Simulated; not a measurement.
The system is ZrMoC2.

```
Mo Zr C
1.0
     1.60072    0.92418    5.25235
    -1.60072    0.92418    5.25235
     0.00000   -1.84835    5.25235
Mo Zr C
1 1 2
Direct
  0.00000 0.00000 0.00000
  0.50000 0.50000 0.50000
  0.74436 0.74436 0.74436
  0.25564 0.25564 0.25564
```

The cell comes from a database or a generator and needn't be the stable form of this composition.

Below is the output of the program for this cell. Logs are shortened: lines on timing, memory, paths and dates and some standing lists are left out, and cuts for length are marked.

```text
Warning: RAYON_NUM_THREADS=2 ignored (pool sized by the plan → 2); use --threads N
basis.fft_grid_basis auto: the FFT boxes are laid along the combinations [[1, -1, 0], [0, 1, 0], [0, -1, 1]] of the cell's own vectors, 3.201, 5.568 and 3.201 Å long. The dense box has 24×40×24 points. Along the cell's own vectors, as sized, it would have 40×40×40, 2.78 times as many. Of the 12 symmetry operations that the crystal satisfies within crystal.symmetry.tolerance (time reversal apart; of a slab, those that keep its plane) the dense box along the cell's own vectors carries 12, and the one as laid loses 8 of those. basis.fft_grid_basis: typed keeps the cell's own vectors: state it where this run's energies or levels are differenced outside the engine with another run's, or held beside a run that keeps those vectors. Those combinations have planes normal to reciprocal vector 3, as the cell's own vectors have. Each planar average written beside output.write_density, output.write_potential has a row for each plane of the box: 24. The volumetric files lie along those combinations, not along the cell's own vectors: a cube or XSF file states them, and fields.json those of NumPy files.
Engine: dft, aarch64-unknown-linux-gnu
Pseudopotentials: kind: paw
Pseudopotential: Mo, paw, valence charge 14, recommended cutoff 420 eV (normal), Mo.paw
Pseudopotential: Zr, paw, valence charge 12, recommended cutoff 420 eV (normal), Zr.paw
Pseudopotential: C, paw, valence charge 4, recommended cutoff 420 eV (normal), C.paw
Functional definition: PBEsol
  exchange = pbesol_x
  correlation = pbesol_c
Crystal: 4 atoms, lattice volume = 46.620 Å³
Basis set: ecut = 420 eV, 923 PW (Γ), FFT grids on a1−a2, a2, −a2+a3, exchange–correlation on 48×80×48 points (8 copies of the dense FFT grid, shifted against one another)
Bands: 21, of which v1, the nominal top of the filled ones, is band 17 counted from 1 (16 counted from 0)
Symmetry: 12 space group operations
Space group: R-3m (ITA 166), of the structure as read, at distance tolerance 3.6e-5 Å
k-points: 116 of 1000
Non-local potential: Mo, projectors of the file, l = 0: 3, l = 1: 2, l = 2: 2, l = 3: 1
Non-local potential: Zr, projectors of the file, l = 0: 3, l = 1: 2, l = 2: 2, l = 3: 2
Non-local potential: C, projectors of the file, l = 0: 2, l = 1: 2, l = 2: 1
PAW form: soft (Blöchl's): semilocal exchange-correlation on the pseudo side does not see the compensation charge
PAW frozen core: Mo, regenerated for the run's functional, and the local potential with it (the file was generated under x = pbe(κ = 0.804, μ = 0.2195149727645171), c = pbe(β = 0.06672455060314922))
PAW frozen core: Zr, regenerated for the run's functional, and the local potential with it (the file was generated under x = pbe(κ = 0.804, μ = 0.2195149727645171), c = pbe(β = 0.06672455060314922))
PAW frozen core: C, regenerated for the run's functional, and the local potential with it (the file was generated under x = pbe(κ = 0.804, μ = 0.2195149727645171), c = pbe(β = 0.06672455060314922))
PAW one-centre angular grid: Mo, 590 points (default); XC on 64 Gauss nodes
[... 17 lines left out ...]
Internal energy: -9521.375668 eV  (E = F + TS)
E sigma→0 (E₀):  -9521.380832 eV
Entropy (-TS):   -0.010328 eV (-2.582 meV/atom)
Fermi energy:    17.500534 eV
--- Per-component energies (eV) ---
  E_band       = -96.823810
  E_kinetic    = 949.957898
  E_local      = -1501.495044  (includes V_loc(G=0)·N_el)
  E_nonlocal   = 275.399624
  E_hartree    = 478.055896
  E_xc         = -440.194264
  E_vxc        = -540.058678  (∫ρ·V_xc dr)
  E_paw        = -6231.987445  (= ΣΔE_a)
  E_vpaw       = -236.740109  (= ΣTr[D̂ρ^β])
  E_aug_tail   = 0.000080  (compensation charges beyond the density's cutoff)
  E_ewald      = -3051.529635
  E_core_change = 0.417221  (= ΣΔE_core)
  E_smearing   = -0.010328  (= −TS)
  E_closure    = 0.000000  (closes the sum)
  Σ components = -9521.385996   (vs F -9521.385996, Δ=0.00e0)
--- Forces (eV/Å), atoms counted from 1 ---
  atom   1  Mo    -0.00000000     0.00000000    -0.00000000
  atom   2  Zr     0.00000000     0.00000000    -0.00000000
  atom   3  C     -0.00000000    -0.00000000     0.09002789
  atom   4  C     -0.00000000     0.00000000    -0.09002789
  max |Σ_I F_I| component: 1.39e-17 eV/Å
--- Stress (GPa, compression-positive) ---
       -9.657103       0.000000      -0.000000
        0.000000      -9.657103       0.000000
       -0.000000       0.000000      -9.917461
  P = ⅓ Tr σ = -9.7439 GPa (-97.439 kbar)
--- Band table (eV; the first three rows and the last of 116) ---
  k-point 0: bands = ["-44.2774", "-31.1788", "-18.3371", "-18.2625", "-18.2625", "-9.4898", "-8.8946", "-8.8946", "4.4731", "8.0837", "10.4534", "12.5986", "12.5986", "16.1954", "16.1954", "16.4639", "17.5413", "17.5413", "17.5493", "18.2183", "18.2183"]
  k-point 1: bands = ["-44.2740", "-31.1687", "-18.3303", "-18.2976", "-18.2706", "-9.4741", "-8.9873", "-8.9142", "4.6918", "7.8509", "10.7218", "12.7281", "12.7657", "15.4835", "15.8126", "16.0277", "16.4812", "17.6341", "17.9976", "18.7583", "19.4868"]
  k-point 2: bands = ["-44.2651", "-31.1420", "-18.3889", "-18.3123", "-18.2916", "-9.4328", "-9.2225", "-8.9651", "5.2771", "7.3991", "11.3437", "13.0026", "13.0566", "13.8776", "15.1130", "15.1945", "16.5149", "17.9340", "18.6674", "19.4538", "19.5479"]
  k-point 115: bands = ["-44.2773", "-31.1796", "-18.3273", "-18.2625", "-18.2625", "-9.5283", "-8.8953", "-8.8953", "5.5646", "6.2328", "12.7985", "13.1846", "13.1846", "13.7086", "14.9640", "14.9640", "16.7472", "16.7472", "18.4877", "19.2391", "19.3590"]
```

**Question.** What input gives this log?

**Answer.** Single point with PBEsol, no spin polarisation. The files as run (others can give the same):

input.yaml
```yaml
crystal:
  lattice:
    - [1.6007210473, 0.9241767275, 5.2523521677]
    - [-1.6007210473, 0.9241767275, 5.2523521677]
    - [0.0, -1.8483534551, 5.2523521677]
  atoms:
    - { symbol: Mo, position: [0.0, 0.0, 0.0] }
    - { symbol: Zr, position: [0.5, 0.5, 0.5] }
    - { symbol: C, position: [0.744359, 0.744359, 0.744359] }
    - { symbol: C, position: [0.255641, 0.255641, 0.255641] }
hamiltonian:
  xc: pbesol
  pseudopotentials: { kind: paw }
kpoints:
  mp_grid: { grid: [10, 10, 10] }
scf:
  occupations: { method: fermi_dirac, width: 0.05 }
output:
  forces: true
  stress: true
  eigenvalues: true
  write_density: true
  write_potential: true
  elf: true
  volumetric_format: npy
```

Potentials or basis: built-in PAW.
Launch:
```console
$ dft run input.yaml --threads 2 --pin off --max-ram 5632MiB --backend cpu --events-out ev --progress --plain --runs-dir out
```

Caveat: the PAW data sets come from PBE, with cores solved anew for the run's functional, which leaves a small shift of forces and pressure.
